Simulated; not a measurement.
# SnAs (Fm-3m): bands and what follows from them

Aim: the bands of SnAs (Fm-3m) near the Fermi level, with what follows from them: the Fermi surface and transport coefficients.

The COD entry's cell or inner coordinates are ideal or old and differ from later refinements, so a difference from it is no clean test against experiment.

Method: DFT PBE, scalar-relativistic, plane waves, PAW.

2 further runs of the same task are left out: 2 set aside as unsound or not needed.

**1. The starting structure**

The structure is cubic, space group Fm-3m (No. 225). Conventional cell: a = 5.681 Å, b = 5.681 Å, c = 5.681 Å, α = 90.00°, β = 90.00°, γ = 90.00°. Sn (site symmetry m-3m) has 6 As at 2.84 Å as nearest neighbours. As (site symmetry m-3m) has 6 Sn at 2.84 Å as nearest neighbours.

Structure file:

```cif
data_structure
_symmetry_space_group_name_H-M 'P 1'
_symmetry_Int_Tables_number 1
_cell_length_a 4.0171
_cell_length_b 4.0171
_cell_length_c 4.0171
_cell_angle_alpha 60.000
_cell_angle_beta 60.000
_cell_angle_gamma 60.000
_cell_volume 45.84
loop_
_atom_site_label
_atom_site_type_symbol
_atom_site_fract_x
_atom_site_fract_y
_atom_site_fract_z
_atom_site_occupancy
Sn1 Sn 0.00000 0.00000 0.00000 1
As1 As 0.50000 0.50000 0.50000 1
```

The cell is the deposited one, not relaxed. An earlier run on this cell at PBE gave 4.83 GPa at 22.918 Å³/atom (10×10×10 mesh), a metal on this mesh. The cell is compressed at this level.

**2. Bands on a fine mesh, Fermi surface**

Input file input.yaml:

```yaml
crystal:
  lattice:
    - [0.0, 2.8404998128, 2.8404998128]
    - [2.8404998128, 0.0, 2.8404998128]
    - [2.8404998128, 2.8404998128, 0.0]
  atoms:
    - { symbol: Sn, position: [0.0, 0.0, 0.0] }
    - { symbol: As, position: [0.5, 0.5, 0.5] }
basis:
  ecutwfc: 420
  ecutrho_ratio: 4
kpoints:
  mp_grid: { grid: [10, 10, 10] }
hamiltonian:
  xc: pbe
scf:
  occupations: { method: gaussian, width: 0.05 }
output:
  forces: true
  stress: true
  eigenvalues: true
  eigenstates:
    nscf_kmesh: { grid: [18, 18, 18] }
    de_dk: true
    e_range: [-2.5, 2.5]
  write_density: true
  write_potential: true
  elf: true
  volumetric_format: npy
```

On the command line:

```bash
$ dft run input.yaml --threads 4 --pin off --max-ram 9216MiB --backend cpu --events-out ev --progress --plain --runs-dir out
```

The program printed:

```text
Warning: RAYON_NUM_THREADS=4 ignored (pool sized by the plan → 4); use --threads N
Engine: dft, x86_64-unknown-linux-gnu
Pseudopotentials: kind: paw
Pseudopotential: Sn, paw, valence charge 14, recommended cutoff 420 eV (normal), Sn.paw
Pseudopotential: As, paw, valence charge 15, recommended cutoff 420 eV (normal), As.paw
Functional definition: PBE
  parameter kappa = 0.804
  parameter beta = 0.06672455060314922
  exchange = pbe_x(kappa = kappa, mu = beta*pi^2/3)
  correlation = pbe_c(beta = beta)
Crystal: 2 atoms, lattice volume = 45.837 Å³
Basis set: ecut = 420 eV, 893 PW (Γ), exchange–correlation on 54×54×54 points (8 copies of the dense FFT grid, shifted against one another)
Bands: 19, of which v1, the nominal top of the filled ones, is band 15 counted from 1 (14 counted from 0)
Symmetry: 48 space group operations
Space group: Fm-3m (ITA 225), of the structure as read, at distance tolerance 3.6e-5 Å
k-points: 47 of 1000
Non-local potential: Sn, projectors of the file, l = 0: 2, l = 1: 2, l = 2: 2, l = 3: 2
Non-local potential: As, projectors of the file, l = 0: 2, l = 1: 2, l = 2: 3, l = 3: 1
PAW form: soft (Blöchl's): semilocal exchange-correlation on the pseudo side does not see the compensation charge
PAW one-centre angular grid: Sn, 590 points (default); XC on 64 Gauss nodes
PAW one-centre angular grid: As, 590 points (default); XC on 64 Gauss nodes
Initial density: superposition of atomic densities (neutral atoms: chi_scale 0, normalization atom), corrected by the library's trained network
Initial wavefunctions: pseudopotential atomic-orbital guess
Functional: x = pbe(κ = 0.804, μ = 0.2195149727645171), c = pbe(β = 0.06672455060314922)
SCF iter   1: F=—  HF=-10880.416920 eV  |F-HF|=—  |Δ(HF+E_count)|=         —  Δρ=9.18e-4  dr2=2.19e-4  ethr=1.77e-3  ⟨swp⟩=6.0  Hψ=4345  notcnv=0
preconditioner: auto → Kerker (q_TF=auto, 2.528 Å⁻¹)  [metal: Δε(μ)=0.048 eV  Ē_g=18.529 eV  σ=0.050 eV  W_gap=0.44  n_scr=14 (ndim 8)  ℏωp=23.9 eV  f_vac=0.000  D(μ)=1.25/eV (n_scr^D=14)]
SCF iter   2: F=—  HF=-10880.416155 eV  |F-HF|=—  |Δ(HF+E_count)|=   7.65e-4  Δρ=4.22e-4  dr2=9.43e-5  ethr=7.55e-7  ⟨swp⟩=2.3  Hψ=1774  notcnv=0
SCF iter   3: F=—  HF=-10880.416176 eV  |F-HF|=—  |Δ(HF+E_count)|=   2.04e-5  Δρ=2.58e-4  dr2=3.70e-5  ethr=3.25e-7  ⟨swp⟩=2.4  Hψ=1296  notcnv=0
SCF iter   4: F=—  HF=-10880.416202 eV  |F-HF|=—  |Δ(HF+E_count)|=   2.64e-5  Δρ=1.12e-4  dr2=4.98e-6  ethr=1.27e-7  ⟨swp⟩=2.0  Hψ=1323  notcnv=0
SCF iter   5: F=—  HF=-10880.416204 eV  |F-HF|=—  |Δ(HF+E_count)|=   1.59e-6  Δρ=5.81e-5  dr2=1.03e-6  ethr=1.72e-8  ⟨swp⟩=2.0  Hψ=1558  notcnv=0
SCF iter   6: F=—  HF=-10880.416203 eV  |F-HF|=—  |Δ(HF+E_count)|=   7.14e-7  Δρ=2.22e-5  dr2=1.57e-7  ethr=3.56e-9  ⟨swp⟩=2.0  Hψ=1519  notcnv=0
SCF iter   7: F=—  HF=-10880.416203 eV  |F-HF|=—  |Δ(HF+E_count)|=   1.61e-9  Δρ=3.89e-6  dr2=4.11e-9  ethr=5.42e-10  ⟨swp⟩=2.0  Hψ=1305  notcnv=0
SCF iter   8: F=—  HF=-10880.416203 eV  |F-HF|=—  |Δ(HF+E_count)|=  7.69e-10  Δρ=1.80e-6  dr2=9.08e-10  ethr=1.42e-11  ⟨swp⟩=2.0  Hψ=1554  notcnv=0
SCF iter   9: F=—  HF=-10880.416203 eV  |F-HF|=—  |Δ(HF+E_count)|=  4.53e-10  Δρ=7.30e-7  dr2=1.55e-10  ethr=3.13e-12  ⟨swp⟩=2.0  Hψ=1213  notcnv=0
SCF iter  10: F=-10880.416203 eV  HF=-10880.416203 eV  |F-HF|=1.82e-12  |Δ(HF+E_count)|=  1.09e-10  Δρ=2.43e-8  dr2=1.95e-13  ethr=1.00e-12  ⟨swp⟩=5.7  Hψ=4547  notcnv=0
SCF 1 converged in 10 iterations: F = -10880.416203 eV  dr2 = 1.95e-13
NSCF: frozen V_eff on 195 k-points
SCF converged after 10 iterations
Free energy (F): -10880.416203 eV
Harris-Foulkes:  -10880.416203 eV  (|F-HF|=1.82e-12)
Internal energy: -10880.414649 eV  (E = F + TS)
E sigma→0 (E₀):  -10880.415426 eV
Entropy (-TS):   -0.001554 eV (-0.777 meV/atom)
Fermi energy:    11.614571 eV
--- Per-component energies (eV) ---
  E_band       = -287.958731
  E_kinetic    = 290.880568
  E_local      = -2439.600532  (includes V_loc(G=0)·N_el)
  E_nonlocal   = -702.826017
  E_hartree    = 1431.631968
  E_xc         = -462.522051
  E_vxc        = -176.338167  (∫ρ·V_xc dr)
  E_paw        = -5971.651536  (= ΣΔE_a)
  E_vpaw       = -123.338551  (= ΣTr[D̂ρ^β])
  E_aug_tail   = 0.000008  (compensation charges beyond the density's cutoff)
  E_ewald      = -3026.327057
  E_smearing   = -0.001554  (= −TS)
  E_closure    = -0.000000  (closes the sum)
  Σ components = -10880.416203   (vs F -10880.416203, Δ=0.00e0)
--- Forces (eV/Å), atoms counted from 1 ---
  atom   1  Sn    -0.00000000     0.00000000     0.00000000
  atom   2  As     0.00000000    -0.00000000     0.00000000
  max |Σ_I F_I| component: 9.20e-31 eV/Å
--- Stress (GPa, compression-positive) ---
        4.833303       0.000000      -0.000000
        0.000000       4.833303       0.000000
        0.000000       0.000000       4.833303
  P = ⅓ Tr σ = 4.8333 GPa (48.333 kbar)
--- Band table (eV; the first three rows and the last of 47) ---
  k-point 0: bands = ["-24.0535", "-24.0535", "-24.0466", "-24.0466", "-24.0466", "-10.1420", "-10.1420", "-10.1334", "-10.1334", "-10.1334", "-1.8971", "8.9676", "10.3332", "10.3332", "10.3332", "17.0536", "17.0536", "17.0536", "17.4921"]
  k-point 1: bands = ["-24.0534", "-24.0534", "-24.0466", "-24.0465", "-24.0465", "-10.1433", "-10.1433", "-10.1330", "-10.1315", "-10.1315", "-1.7744", "7.9169", "10.3462", "10.3462", "11.1417", "16.2926", "16.2926", "16.3050", "17.5417"]
  k-point 2: bands = ["-24.0532", "-24.0532", "-24.0465", "-24.0463", "-24.0463", "-10.1477", "-10.1477", "-10.1322", "-10.1256", "-10.1256", "-1.4126", "6.3349", "10.4017", "10.4017", "11.9591", "15.0679", "15.0679", "15.3648", "17.7285"]
  k-point 46: bands = ["-24.0536", "-24.0526", "-24.0463", "-24.0456", "-24.0449", "-10.1828", "-10.1404", "-10.1311", "-10.1159", "-10.0982", "1.0260", "4.4439", "6.1588", "6.8995", "11.5713", "14.6059", "16.4751", "18.4990", "20.0258"]
--- Fermi surface from the table of eigenstates, both spin states counted (twice the sheets' area in a run without spin) ---
  How far the three rows differ hints at the mesh's error and does not bound it.
  reading                E - E_F (eV)   area (Å⁻²)  resistivity times mean free path along x, y, z (Ω·m²), under one mean free path over the surface
  by tetrahedra               -0.1162       32.871  9.3006e-16  9.3006e-16  9.3006e-16
  by the states' slopes  not read: the table lacks a row of a band that the level cuts (widen output.eigenstates.e_range, raise output.eigenstates.top_band)
  on every second point       -0.1260       36.549  8.3645e-16  8.3645e-16  8.3645e-16
```

Run time: 1.4 s. Hardware: 4 threads of Intel Xeon 6975P-C (Granite Rapids), shared host; peak memory 0.43 GiB.

In short: volume 22.918 Å³/atom, pressure 4.83 GPa, metallic.

Bands that cross the Fermi level on the 18×18×18 mesh (edges cut at 2.5 eV from it):

```tsv
spin	band	lowest (eV)	highest (eV)
both	15	-2.47	1.57
```

Axes a, b and c in the maps are those of this run's conventional cell (a, b, c = 5.681, 5.681, 5.681 Å).

Density in a lattice plane of the grid's cell (edges 5.68 and 5.68 Å, at 0.000 of the third edge), which holds Sn and As.

Ten even steps from '0' (0.09 e/Å³) to '9' (29.67 e/Å³):
```
321000000014641000000012
110000000000100000000001
000000000000000000000000
000000000000000000000000
000000000000000000000000
000000000000000000000000
000000000000000000000000
100000000001110000000000
641000000012321000000014
972000000024542000000027
641000000012321000000014
100000000001110000000000
000000000000000000000000
000000000000000000000000
000000000000000000000000
000000000000000000000000
000000000000000000000000
110000000000100000000001
321000000014641000000012
542000000027972000000024
```
Columns run along the first of these edges and rows up along the second, over one cell in 24 and 20 even steps from the bottom left corner. Atoms in the plane (fractional): Sn at (0.00, 0.00), Sn at (0.50, 0.50), As at (0.00, 0.50), As at (0.50, 0.00).

ELF in the same plane.

Ten even steps from '0' (0.00) to '9' (0.68):
```
001345799963336999754310
123445689997779998654432
444444458999999985444444
444432235799999753223444
776532123567776532123567
999753223444444432235799
999985444444444444458999
779998654432123445689997
336999754310001345799963
435899754300000345799853
336999754310001345799963
779998654432123445689997
999985444444444444458999
999753223444444432235799
776532123567776532123567
444432235799999753223444
444444458999999985444444
123445689997779998654432
001345799963336999754310
000345799853435899754300
```
Columns run along the first of these edges and rows up along the second, over one cell in 24 and 20 even steps from the bottom left corner. Atoms in the plane (fractional): Sn at (0.00, 0.00), Sn at (0.50, 0.50), As at (0.00, 0.50), As at (0.50, 0.00).

Both are smooth fields of the valence electrons: close to the nuclei they are not physical.

Outside the cores ELF peaks at 0.68 in the shell around As, 0.9 Å from As.

**3. States of the whole zone by energy, transport at constant relaxation time**

Changes to input.yaml since step 2:

```diff
@@ -21,9 +21,2 @@
   eigenvalues: true
-  eigenstates:
-    nscf_kmesh: { grid: [18, 18, 18] }
-    de_dk: true
-    e_range: [-2.5, 2.5]
-  write_density: true
-  write_potential: true
-  elf: true
-  volumetric_format: npy
+  states_by_energy: { minimum_broadening: 0.025 }
```

On the command line:

```bash
$ dft run input.yaml --threads 4 --pin off --max-ram 9216MiB --backend cpu --events-out ev --progress --plain --runs-dir out
```

The program printed:

```text
Warning: RAYON_NUM_THREADS=4 ignored (pool sized by the plan → 4); use --threads N
Engine: dft, x86_64-unknown-linux-gnu
Pseudopotentials: kind: paw
Pseudopotential: Sn, paw, valence charge 14, recommended cutoff 420 eV (normal), Sn.paw
Pseudopotential: As, paw, valence charge 15, recommended cutoff 420 eV (normal), As.paw
Functional definition: PBE
  parameter kappa = 0.804
  parameter beta = 0.06672455060314922
  exchange = pbe_x(kappa = kappa, mu = beta*pi^2/3)
  correlation = pbe_c(beta = beta)
Crystal: 2 atoms, lattice volume = 45.837 Å³
Basis set: ecut = 420 eV, 893 PW (Γ), exchange–correlation on 54×54×54 points (8 copies of the dense FFT grid, shifted against one another)
Bands: 19, of which v1, the nominal top of the filled ones, is band 15 counted from 1 (14 counted from 0)
Symmetry: 48 space group operations
Space group: Fm-3m (ITA 225), of the structure as read, at distance tolerance 3.6e-5 Å
k-points: 47 of 1000
Non-local potential: Sn, projectors of the file, l = 0: 2, l = 1: 2, l = 2: 2, l = 3: 2
Non-local potential: As, projectors of the file, l = 0: 2, l = 1: 2, l = 2: 3, l = 3: 1
PAW form: soft (Blöchl's): semilocal exchange-correlation on the pseudo side does not see the compensation charge
PAW one-centre angular grid: Sn, 590 points (default); XC on 64 Gauss nodes
PAW one-centre angular grid: As, 590 points (default); XC on 64 Gauss nodes
Initial density: superposition of atomic densities (neutral atoms: chi_scale 0, normalization atom), corrected by the library's trained network
Initial wavefunctions: pseudopotential atomic-orbital guess
Functional: x = pbe(κ = 0.804, μ = 0.2195149727645171), c = pbe(β = 0.06672455060314922)
SCF iter   1: F=—  HF=-10880.416920 eV  |F-HF|=—  |Δ(HF+E_count)|=         —  Δρ=9.18e-4  dr2=2.19e-4  ethr=1.77e-3  ⟨swp⟩=6.0  Hψ=4345  notcnv=0
preconditioner: auto → Kerker (q_TF=auto, 2.528 Å⁻¹)  [metal: Δε(μ)=0.048 eV  Ē_g=18.529 eV  σ=0.050 eV  W_gap=0.44  n_scr=14 (ndim 8)  ℏωp=23.9 eV  f_vac=0.000  D(μ)=1.25/eV (n_scr^D=14)]
SCF iter   2: F=—  HF=-10880.416155 eV  |F-HF|=—  |Δ(HF+E_count)|=   7.65e-4  Δρ=4.22e-4  dr2=9.43e-5  ethr=7.55e-7  ⟨swp⟩=2.3  Hψ=1774  notcnv=0
SCF iter   3: F=—  HF=-10880.416176 eV  |F-HF|=—  |Δ(HF+E_count)|=   2.04e-5  Δρ=2.58e-4  dr2=3.70e-5  ethr=3.25e-7  ⟨swp⟩=2.4  Hψ=1296  notcnv=0
SCF iter   4: F=—  HF=-10880.416202 eV  |F-HF|=—  |Δ(HF+E_count)|=   2.59e-5  Δρ=1.12e-4  dr2=4.98e-6  ethr=1.27e-7  ⟨swp⟩=2.0  Hψ=1323  notcnv=0
SCF iter   5: F=—  HF=-10880.416203 eV  |F-HF|=—  |Δ(HF+E_count)|=   1.87e-6  Δρ=5.81e-5  dr2=1.03e-6  ethr=1.72e-8  ⟨swp⟩=2.0  Hψ=1558  notcnv=0
SCF iter   6: F=—  HF=-10880.416203 eV  |F-HF|=—  |Δ(HF+E_count)|=   4.51e-7  Δρ=2.22e-5  dr2=1.57e-7  ethr=3.56e-9  ⟨swp⟩=2.0  Hψ=1521  notcnv=0
SCF iter   7: F=-10880.416203 eV  HF=-10880.416203 eV  |F-HF|=4.33e-9  |Δ(HF+E_count)|=   1.74e-9  Δρ=3.90e-6  dr2=4.15e-9  ethr=3.45e-10  ⟨swp⟩=5.7  Hψ=3571  notcnv=0
SCF 1 converged in 7 iterations: F = -10880.416203 eV  dr2 = 4.15e-9
NSCF: frozen V_eff on 8 k-points
SCF converged after 7 iterations
Free energy (F): -10880.416203 eV
Harris-Foulkes:  -10880.416203 eV  (|F-HF|=4.33e-9)
Internal energy: -10880.414649 eV  (E = F + TS)
E sigma→0 (E₀):  -10880.415426 eV
Entropy (-TS):   -0.001554 eV (-0.777 meV/atom)
Fermi energy:    11.614585 eV
--- Per-component energies (eV) ---
  E_band       = -287.958822
  E_kinetic    = 290.880816
  E_local      = -2439.600122  (includes V_loc(G=0)·N_el)
  E_nonlocal   = -702.826946
  E_hartree    = 1431.631381
  E_xc         = -462.522119
  E_vxc        = -176.338262  (∫ρ·V_xc dr)
  E_paw        = -5971.650611  (= ΣΔE_a)
  E_vpaw       = -123.338722  (= ΣTr[D̂ρ^β])
  E_aug_tail   = 0.000008  (compensation charges beyond the density's cutoff)
  E_ewald      = -3026.327057
  E_smearing   = -0.001554  (= −TS)
  E_closure    = 0.000000  (closes the sum)
  Σ components = -10880.416203   (vs F -10880.416203, Δ=0.00e0)
--- Forces (eV/Å), atoms counted from 1 ---
  atom   1  Sn     0.00000000     0.00000000    -0.00000000
  atom   2  As     0.00000000     0.00000000    -0.00000000
  max |Σ_I F_I| component: 2.50e-30 eV/Å
--- Stress (GPa, compression-positive) ---
        4.833264      -0.000000       0.000000
       -0.000000       4.833264       0.000000
        0.000000      -0.000000       4.833264
  P = ⅓ Tr σ = 4.8333 GPa (48.333 kbar)
--- Band table (eV; the first three rows and the last of 47) ---
  k-point 0: bands = ["-24.0536", "-24.0536", "-24.0468", "-24.0468", "-24.0468", "-10.1418", "-10.1418", "-10.1332", "-10.1332", "-10.1332", "-1.8971", "8.9677", "10.3332", "10.3332", "10.3332", "17.0536", "17.0536", "17.0536", "17.4921"]
  k-point 1: bands = ["-24.0536", "-24.0536", "-24.0467", "-24.0467", "-24.0467", "-10.1432", "-10.1432", "-10.1329", "-10.1313", "-10.1313", "-1.7744", "7.9169", "10.3462", "10.3462", "11.1417", "16.2926", "16.2926", "16.3050", "17.5417"]
  k-point 2: bands = ["-24.0534", "-24.0534", "-24.0466", "-24.0464", "-24.0464", "-10.1475", "-10.1475", "-10.1321", "-10.1255", "-10.1255", "-1.4126", "6.3349", "10.4017", "10.4017", "11.9591", "15.0679", "15.0679", "15.3648", "17.7285"]
  k-point 46: bands = ["-24.0538", "-24.0528", "-24.0465", "-24.0458", "-24.0450", "-10.1827", "-10.1402", "-10.1309", "-10.1157", "-10.0980", "1.0260", "4.4440", "6.1588", "6.8995", "11.5713", "14.6059", "16.4751", "18.4990", "20.0258"]
```

Run time: 50 s. Hardware: 4 threads of Intel Xeon 6975P-C (Granite Rapids), shared host; peak memory 1.1 GiB.

Read off: volume 22.918 Å³/atom, pressure 4.83 GPa, a metal on this mesh.

A script then sums the file of states by energy over Fermi windows, for rigid-band transport at a constant relaxation time τ. Negative carriers are holes, and the chemical potential counts from the run's Fermi level:

```tsv
T (K)	electrons added (10¹⁹ cm⁻³)	chemical potential (eV)	σ/τ xx (10²⁰/Ω m s)	Seebeck xx (μV/K)	Lorenz xx (10⁻⁸ V²/K²)
300	0	-0.137	16.3	-3	2.44
300	1	-0.137	16.3	-3	2.44
300	-1	-0.138	16.3	-3	2.44
300	10	-0.130	16.4	-3	2.44
300	-10	-0.145	16.3	-3	2.44
300	100	-0.065	16.8	-3	2.44
300	-100	-0.212	15.8	-3	2.44
600	0	-0.139	16.3	-6	2.43
600	1	-0.138	16.3	-6	2.43
600	-1	-0.140	16.3	-6	2.43
600	10	-0.132	16.4	-6	2.43
600	-10	-0.146	16.3	-6	2.43
600	100	-0.067	16.8	-5	2.43
600	-100	-0.214	15.8	-6	2.43
900	0	-0.142	16.3	-8	2.41
900	1	-0.141	16.3	-8	2.41
900	-1	-0.142	16.3	-8	2.41
900	10	-0.134	16.3	-8	2.41
900	-10	-0.149	16.2	-8	2.41
900	100	-0.070	16.7	-7	2.39
900	-100	-0.216	15.8	-9	2.43
```

**4. Outcome**

| quantity | value |
| --- | --- |
| Fermi-surface area, spins summed | 32.87 Å⁻² |
| resistivity × mean free path, xx and zz | 0.93, 0.93 × 10⁻¹⁵ Ω m² |
| largest S²σ/τ along x | at 900 K with 100 × 10¹⁹ cm⁻³ holes, S = -9 μV/K |

What this shows: On the fine mesh the Fermi surface has sheets from 1 band. Among the cases computed, S²σ/τ along x is largest at 900 K for hole doping of 100 × 10¹⁹ cm⁻³. That is the edge of the range tried, not a located peak. Spin–orbit coupling is left out, though the cell holds Sn; it can open a gap where p bands cross.
